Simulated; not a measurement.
**Ga: stress in a strained cell**

Ga is deformed so: zz strain of +2 %. What stress and forces result, by LAPW, PAW and all-electron datasets made for the crystal?

Program: an electronic-structure code. Level of theory: DFT PBE, scalar-relativistic. These are calculated values, not measurements.

## (1) The starting structure

Symmetry: Cmcm, No. 63, orthorhombic system. The conventional cell has a = 2.900 Å, b = 8.130 Å, c = 3.170 Å, α = 90.00°, β = 90.00°, γ = 90.00°. Ga (site symmetry m2m) is surrounded by 8 Ga at 2.68 to 2.90 Å.

Coordinates:

```cif
data_structure
_symmetry_space_group_name_H-M 'P 1'
_symmetry_Int_Tables_number 1
_cell_length_a 4.3159
_cell_length_b 4.3159
_cell_length_c 3.1700
_cell_angle_alpha 90.000
_cell_angle_beta 90.000
_cell_angle_gamma 140.737
_cell_volume 37.37
loop_
_atom_site_label
_atom_site_type_symbol
_atom_site_fract_x
_atom_site_fract_y
_atom_site_fract_z
_atom_site_occupancy
Ga1 Ga 0.86700 0.13300 0.25000 1
Ga2 Ga 0.13300 0.86700 0.75000 1
```

Atoms are numbered in the order of the input: Ga1, Ga2.

## (2) The deformed structure

Space group Cmcm before, Cmcm after.

## (3) Full-potential LAPW

input.yaml

```yaml
crystal:
  lattice:
    - [1.45, -4.065, 0.0]
    - [1.45, 4.065, 0.0]
    - [0.0, 0.0, 3.2334]
  atoms:
    - { symbol: Ga, position: [0.867, 0.133, 0.25] }
    - { symbol: Ga, position: [0.133, 0.867, 0.75] }
kpoints:
  mp_grid: { grid: [12, 12, 10] }
  band_path:
    path:
      - [0.0, 0.0, 0.0]
      - [-0.5, 0.5, 0.0]
      - [-0.2818093587, 0.7181906413, 0.0]
      - [0.2818093587, 0.2818093587, 0.0]
      - [0.0, 0.0, 0.0]
      - [0.0, 0.0, 0.5]
      - [0.2818093587, 0.2818093587, 0.5]
      - [-0.2818093587, 0.7181906413, 0.5]
      - [-0.5, 0.5, 0.5]
    npoints: 5
scf:
  occupations: { method: fermi_dirac, width: 0.08 }
hamiltonian:
  xc: pbe
  pseudopotentials: { kind: all_electron, lapw: { basis_error: 0.001 } }
output:
  forces: true
  stress: true
  eigenvalues: true
```

On the command line:

```sh
$ dft run input.yaml --threads 1 --pin off --max-ram 3072MiB --backend cpu --events-out ev --progress --plain --runs-dir out
```

The log of the run, shortened:

```text
LAPW: plane waves up to 8.148 Å⁻¹, error target 1.0e-3 eV per atom; small_component_spin mean_spin; Ga in spheres of 1.350 Å, 21 of its electrons in bands, Dirac shells []
[...]
Pseudopotentials: kind: all_electron
Pseudopotential: Ga, LAPW, valence charge 21, Koelling and Harmon's equation, gaussian nucleus
Functional definition: PBE
[...]
Crystal: 2 atoms, lattice volume = 38.117 Å³
Basis set: ecut = 252.9592361206593 eV, 349 PW (Γ), FFT grids on a1+a2, a2, a3, exchange–correlation at level 2
Bands: 26, of which v1, the nominal top of the filled ones, is band 21 counted from 1 (20 counted from 0)
Symmetry: 8 space group operations
Space group: Cmcm (ITA 63), of the structure as read, at distance tolerance 3.4e-5 Å
k-points: 258 of 1440
[...]
SCF iter   1: F=—  HF=-105799.707840 eV  |F-HF|=—  |Δ(HF+E_count)|=         —  Δρ=1.21e-2  dr2=3.63e-2  ethr=8.61e-5  ⟨swp⟩=3.0  Hψ=45031  notcnv=0
[...]
SCF iter   8: F=-105799.646448 eV  HF=-105799.646448 eV  |F-HF|=5.82e-11  |Δ(HF+E_count)|=   1.09e-8  Δρ=7.04e-6  dr2=1.87e-8  ethr=8.25e-10  ⟨swp⟩=2.2  Hψ=18976  notcnv=0
[...]
NSCF: frozen V_eff on 41 k-points
SCF converged after 8 iterations
Free energy (F): -105799.646448 eV
[...]
E sigma→0 (E₀):  -105799.637162 eV
Entropy (-TS):   -0.018573 eV (-9.287 meV/atom)
Fermi energy:    11.638302 eV
[...]
--- Forces (eV/Å), atoms counted from 1 ---
  atom   1  Ga     0.00000000     0.17872433     0.00000000
  atom   2  Ga     0.00000000    -0.17872433     0.00000000
[...]
--- Stress (GPa, compression-positive) ---
       -1.487333       0.000000       0.000000
        0.000000       1.593955       0.000000
        0.000000       0.000000       1.489718
  P = ⅓ Tr σ = 0.5321 GPa (5.321 kbar)
--- Band table (eV; the first three rows and the last of 258) ---
  k-point 0: bands = ["-132.1832", "-132.1824", "-82.9252", "-82.9210", "-82.9146", "-82.9139", "-82.9054", "-82.8980", "-3.5140", "-3.5033", "-3.4334", "-3.4202", "-3.2291", "-3.2194", "-3.1867", "-3.1761", "-3.1653", "-3.0201", "0.5390", "9.5153", "10.0929", "14.1369", "17.8020", [...]
[...]
```

Run time: 70 s. Hardware: 1 thread of Intel Xeon Platinum 8375C at 2.90GHz (Ice Lake), shared host; peak memory 0.66 GiB.

Result: pressure 0.53 GPa; no gap; largest force 0.179 eV/Å.

## (4) PAW on the default files

input.yaml

```yaml
crystal:
  lattice:
    - [1.45, -4.065, 0.0]
    - [1.45, 4.065, 0.0]
    - [0.0, 0.0, 3.2334]
  atoms:
    - { symbol: Ga, position: [0.867, 0.133, 0.25] }
    - { symbol: Ga, position: [0.133, 0.867, 0.75] }
kpoints:
  mp_grid: { grid: [12, 12, 10] }
scf:
  occupations: { method: fermi_dirac, width: 0.08 }
hamiltonian:
  xc: pbe
  pseudopotentials: { kind: paw }
output:
  forces: true
  stress: true
  eigenvalues: true
  efg: { contact_densities: true }
```

On the command line:

```sh
$ dft run input.yaml --threads 1 --pin off --max-ram 3072MiB --backend cpu --events-out ev --progress --plain --runs-dir out
```

The log of the run, shortened:

```text
[...]
Pseudopotentials: kind: paw
Pseudopotential: Ga, paw, valence charge 13, recommended cutoff 420 eV (normal)
Functional definition: PBE
[...]
Crystal: 2 atoms, lattice volume = 38.117 Å³
Basis set: ecut = 420 eV, 735 PW (Γ), exchange–correlation on 60×60×48 points (8 copies of the dense FFT grid, shifted against one another)
Bands: 17, of which v1, the nominal top of the filled ones, is band 13 counted from 1 (12 counted from 0)
Symmetry: 8 space group operations
Space group: Cmcm (ITA 63), of the structure as read, at distance tolerance 3.4e-5 Å
k-points: 258 of 1440
[...]
SCF iter   1: F=—  HF=-7565.993808 eV  |F-HF|=—  |Δ(HF+E_count)|=         —  Δρ=1.21e-3  dr2=5.89e-4  ethr=1.77e-3  ⟨swp⟩=5.2  Hψ=20352  notcnv=0
[...]
  atom   1  Ga     0.00000000     0.17880366     0.00000000
  atom   2  Ga     0.00000000    -0.17880366     0.00000000
[...]
--- Stress (GPa, compression-positive) ---
       -1.506852       0.000000       0.000000
        0.000000       1.573998       0.000000
        0.000000       0.000000       1.464453
  P = ⅓ Tr σ = 0.5105 GPa (5.105 kbar)
--- PAW observables at the nuclei: V_zz in 10²¹ V/m², potentials from the cell's mean, atoms counted from 1 ---
  atom   1  Ga V_zz =    -2.711898   η = 0.3326   by run symmetry: allowed
            electrostatic potential = -4132.837021 V   contact ρ = 187440.837475 e/Å³
  atom   2  Ga V_zz =    -2.711898   η = 0.3326   by run symmetry: allowed
            electrostatic potential = -4132.837021 V   contact ρ = 187440.837475 e/Å³
--- Band table (eV; the first three rows and the last of 258) ---
  k-point 0: bands = ["-5.5508", "-5.5400", "-5.4701", "-5.4564", "-5.2653", "-5.2563", "-5.2229", "-5.2130", "-5.2018", "-5.0569", "-1.4957", "7.4806", "8.0564", "12.1010", "15.7675", "17.5527", "18.4654"]
[...]
```

Run time: 17 s. Hardware: 1 thread of Intel Xeon Platinum 8375C at 2.90GHz (Ice Lake), shared host; peak memory 0.47 GiB.

Read from it: pressure 0.51 GPa; no gap; largest force 0.179 eV/Å; Vzz Ga1 -2.71 (η = 0.33) (10²¹ V/m²).

## (5) Datasets made for this crystal

input.yaml, as its differences from that of step 4:

```diff
@@ -14,3 +14,3 @@
   xc: pbe
-  pseudopotentials: { kind: paw }
+  pseudopotentials: { kind: all_electron, datasets: crystal }
 output:
```

On the command line:

```sh
$ dft run input.yaml --threads 1 --pin off --max-ram 3072MiB --backend cpu --events-out ev --progress --plain --runs-dir out
```

The log of the run:

```text
hamiltonian.pseudopotentials.datasets: crystal makes datasets for this crystal and solves the spheres of its atoms anew in each pass: cutoff 240.0 eV, the density's 960.0 eV; for an error of 0.50 meV an atom under PBE, 1.0 meV for the cell; an energy difference from a run of another recipe may be off by several times the error for the cell, under r2SCAN by more, where some 0.1 meV an atom stays at smaller errors; Ga in spheres of 1.349 Å, 13 of its electrons in bands
Engine: dft
Pseudopotentials: kind: all_electron
Pseudopotential: Ga, paw, valence charge 13, recommended cutoff 240 eV (normal), Koelling and Harmon's equation, gaussian nucleus
Functional definition: PBE
  parameter kappa = 0.804
  parameter beta = 0.06672455060314922
  exchange = pbe_x(kappa = kappa, mu = beta*pi^2/3)
  correlation = pbe_c(beta = beta)
Crystal: 2 atoms, lattice volume = 38.117 Å³
Basis set: ecut = 240 eV, 337 PW (Γ), exchange–correlation on 48×48×36 points (8 copies of the dense FFT grid, shifted against one another)
Bands: 17, of which v1, the nominal top of the filled ones, is band 13 counted from 1 (12 counted from 0)
Symmetry: 8 space group operations
Space group: Cmcm (ITA 63), of the structure as read, at distance tolerance 3.4e-5 Å
k-points: 258 of 1440
Non-local potential: Ga, projectors of the file, l = 0: 1, l = 1: 1, l = 2: 2
PAW form: soft (Blöchl's): semilocal exchange-correlation on the pseudo side does not see the compensation charge
PAW one-centre angular grid: Ga, 590 points (default); XC on its mesh's 1911 points in the sphere
Initial density: superposition of atomic densities (neutral atoms: chi_scale 0, normalization atom)
Initial wavefunctions: pseudopotential atomic-orbital guess
Functional: x = pbe(κ = 0.804, μ = 0.2195149727645171), c = pbe(β = 0.06672455060314922)
iter 1 solved again at ethr=5.58e-4 eV; its pass at ethr=1.00e-1 eV (dr2=1.45e-1 eV) is discarded
SCF iter   1: F=—  HF=-105799.643747 eV  |F-HF|=—  |Δ(HF+E_count)|=         —  Δρ=1.90e-2  dr2=1.40e-1  ethr=5.58e-4  ⟨swp⟩=3.7  Hψ=22586  notcnv=0
preconditioner: auto → Kerker (q_TF=auto, 2.560 Å⁻¹)  [metal: Δε(μ)=0.031 eV  Ē_g=16.595 eV  σ=0.080 eV  W_gap=0.10  n_scr=12 (ndim 8)  ℏωp=30.7 eV  f_vac=0.000  D(μ)=0.88/eV (n_scr^D=4)]
SCF iter   2: F=—  HF=-105799.644241 eV  |F-HF|=—  |Δ(HF+E_count)|=   4.94e-4  Δρ=1.26e-2  dr2=6.15e-2  ethr=5.38e-4  ⟨swp⟩=2.0  Hψ=7847  notcnv=0
SCF iter   3: F=—  HF=-105799.648706 eV  |F-HF|=—  |Δ(HF+E_count)|=   4.46e-3  Δρ=4.27e-3  dr2=7.43e-3  ethr=2.37e-4  ⟨swp⟩=2.0  Hψ=10075  notcnv=0  defer=2
SCF iter   4: F=—  HF=-105799.647718 eV  |F-HF|=—  |Δ(HF+E_count)|=   9.88e-4  Δρ=2.09e-3  dr2=1.78e-3  ethr=2.86e-5  ⟨swp⟩=3.0  Hψ=8923  notcnv=0
SCF iter   5: F=—  HF=-105799.647019 eV  |F-HF|=—  |Δ(HF+E_count)|=   6.99e-4  Δρ=1.01e-3  dr2=4.29e-4  ethr=6.85e-6  ⟨swp⟩=2.0  Hψ=9394  notcnv=0  defer=2
iter 6 solved again at ethr=1.27e-8 eV; its pass at ethr=1.65e-6 eV (dr2=3.30e-6 eV) is discarded
SCF iter   6: F=—  HF=-105799.646909 eV  |F-HF|=—  |Δ(HF+E_count)|=   1.10e-4  Δρ=9.57e-5  dr2=3.22e-6  ethr=1.27e-8  ⟨swp⟩=3.0  Hψ=19097  notcnv=0
SCF iter   7: F=—  HF=-105799.646910 eV  |F-HF|=—  |Δ(HF+E_count)|=   8.55e-7  Δρ=5.10e-5  dr2=9.25e-7  ethr=1.24e-8  ⟨swp⟩=2.0  Hψ=7830  notcnv=0
SCF iter   8: F=—  HF=-105799.646910 eV  |F-HF|=—  |Δ(HF+E_count)|=   2.03e-7  Δρ=1.30e-5  dr2=9.66e-8  ethr=3.56e-9  ⟨swp⟩=3.0  Hψ=8485  notcnv=0
SCF iter   9: F=-105799.646910 eV  HF=-105799.646910 eV  |F-HF|=7.93e-9  |Δ(HF+E_count)|=   6.48e-8  Δρ=4.40e-6  dr2=1.10e-8  ethr=3.71e-10  ⟨swp⟩=3.0  Hψ=10490  notcnv=0
37 of the run's printed levels, from 15.70 eV on, may lie off, as they stand: their residual norms reach 0.014 eV (residual_norms_ev in the JSON report holds each one's)
SCF 1 converged in 9 iterations: F = -105799.646911 eV  dr2 = 1.10e-8
  Residual-converged pass: ⟨swp⟩=2.4  Hψ=5729  notcnv=0  max |occ|·‖R‖ = 5.2e-6 eV (tolerance 5.3e-6 eV)  dr2=1.08e-8  dr2_onsite=7.23e-9  max |Δocc| = 2.9e-10
SCF converged after 9 iterations
Free energy (F): -105799.646911 eV
Harris-Foulkes:  -105799.646911 eV  (|F-HF|=7.93e-9)
Internal energy: -105799.628337 eV  (E = F + TS)
E sigma→0 (E₀):  -105799.637624 eV
Entropy (-TS):   -0.018574 eV (-9.287 meV/atom)
Past the cutoff: the bands carry plane waves up to 1.75 times it, of which those up to 1.5 times it add -0.000331 eV an atom, each by itself; the spheres take 0.000473 eV an atom off the energy for waves past 1.75 times it
By the cutoff:   a pressure is off by up to 0.009 GPa (1.2 times the spheres' own share and the shells' term, over an atom's volume, and 0.004 GPa: a bound that held against runs at twice the plane waves)
Past the cutoffs: a stress includes 0.0030 GPa for waves and charges beyond them, in addition to the slope of what the spheres take
In the spheres:  the bands' charges fall short by 4.1e-6 e at most (sound up to 1e-3)
Fermi energy:    11.638359 eV
--- Per-component energies (eV) ---
  The terms above E_closure are by the made datasets' own strengths, without shells solved beside the bands.
--- Forces (eV/Å), atoms counted from 1 ---
  atom   1  Ga     0.00000000     0.17873163     0.00000000
  atom   2  Ga     0.00000000    -0.17873163     0.00000000
  max |Σ_I F_I| component: 0.00e0 eV/Å
--- Stress (GPa, compression-positive) ---
       -1.488915       0.000000       0.000000
        0.000000       1.594716       0.000000
        0.000000       0.000000       1.489495
  P = ⅓ Tr σ = 0.5318 GPa (5.318 kbar)
--- PAW observables at the nuclei: V_zz in 10²¹ V/m², potentials from the cell's mean, atoms counted from 1 ---
  atom   1  Ga V_zz =    -2.729663   η = 0.3314   by run symmetry: allowed
            electrostatic potential = -4132.820795 V   contact ρ = 187510.557550 e/Å³
  atom   2  Ga V_zz =    -2.729663   η = 0.3314   by run symmetry: allowed
            electrostatic potential = -4132.820795 V   contact ρ = 187510.557550 e/Å³
--- Band table (eV; the first three rows and the last of 258) ---
  k-point 0: bands = ["-3.5134", "-3.5030", "-3.4330", "-3.4202", "-3.2291", "-3.2186", "-3.1868", "-3.1753", "-3.1651", "-3.0199", "0.5391", "9.5152", "10.0930", "14.1371", "17.8021", "19.5915", "20.5041"]
  k-point 1: bands = ["-3.5106", "-3.4960", "-3.4323", "-3.4052", "-3.2469", "-3.2433", "-3.1658", "-3.1646", "-3.1602", "-3.0350", "0.6846", "9.6852", "10.0172", "12.9360", "19.4594", "19.7250", "20.6248"]
  k-point 2: bands = ["-3.5200", "-3.4500", "-3.4333", "-3.3711", "-3.2776", "-3.2773", "-3.1712", "-3.1370", "-3.1367", "-3.0743", "1.1232", "9.2515", "10.1893", "11.8704", "19.2250", "19.2773", "20.1140"]
  k-point 257: bands = ["-3.4512", "-3.4512", "-3.3820", "-3.3820", "-3.2504", "-3.2504", "-3.1809", "-3.1809", "-3.1574", "-3.1574", "5.9730", "5.9730", "7.4524", "7.4524", "21.1935", "21.1935", "23.0553"]
  guard bands above this table: 0 of the run's 17 bands, where the rule asks 2: the bands that hold charge and the lowest empty level above them stay in the table. A level can be missing at the table's top as with no guard band: raise scf.n_extra_bands
```

Wall time 49 s (1 thread of Intel Xeon Platinum 8375C at 2.90GHz (Ice Lake), shared host); peak memory 0.63 GiB.

In short: pressure 0.53 GPa; largest force 0.179 eV/Å; Vzz Ga1 -2.73 (η = 0.33) (10²¹ V/m²).

## (6) Side by side

Stress (GPa, compression positive):

```tsv
method	xx	yy	zz	yz	xz	xy
LAPW	-1.49	1.59	1.49	0.00	0.00	0.00
PAW	-1.51	1.57	1.46	0.00	0.00	0.00
crystal datasets	-1.49	1.59	1.49	0.00	0.00	0.00
```

Forces (eV/Å):

```tsv
atom	LAPW x	LAPW y	LAPW z	PAW x	PAW y	PAW z	crystal datasets x	crystal datasets y	crystal datasets z
Ga1	0.000	0.179	0.000	0.000	0.179	0.000	0.000	0.179	0.000
Ga2	0.000	-0.179	0.000	0.000	-0.179	0.000	0.000	-0.179	0.000
```

| method | pressure (GPa) | largest force (eV/Å) | Vzz Ga1 (10²¹ V/m²) | SCF cycles, all passes |
| --- | --- | --- | --- | --- |
| LAPW | 0.53 | 0.179 | – | 8 |
| PAW | 0.51 | 0.179 | -2.71 | 7 |
| crystal datasets | 0.53 | 0.179 | -2.73 | 9 |

## (7) What came out

```
                                 quantity                                           value
                                 pressure  LAPW 0.53, PAW 0.51, crystal datasets 0.53 GPa
largest shear or deviatoric stress (LAPW)                                        2.02 GPa
```

The largest part of the stress beyond the pressure is 2.02 GPa in size, in the xx component; the atoms are carried along and not relaxed. No run of the undeformed cell stands beside it, so the pressure holds what the given cell had before the change. PAW: stress within 0.03 GPa of LAPW, forces within 1 meV/Å. Crystal datasets: stress within 0.01 GPa of LAPW, forces within 1 meV/Å.
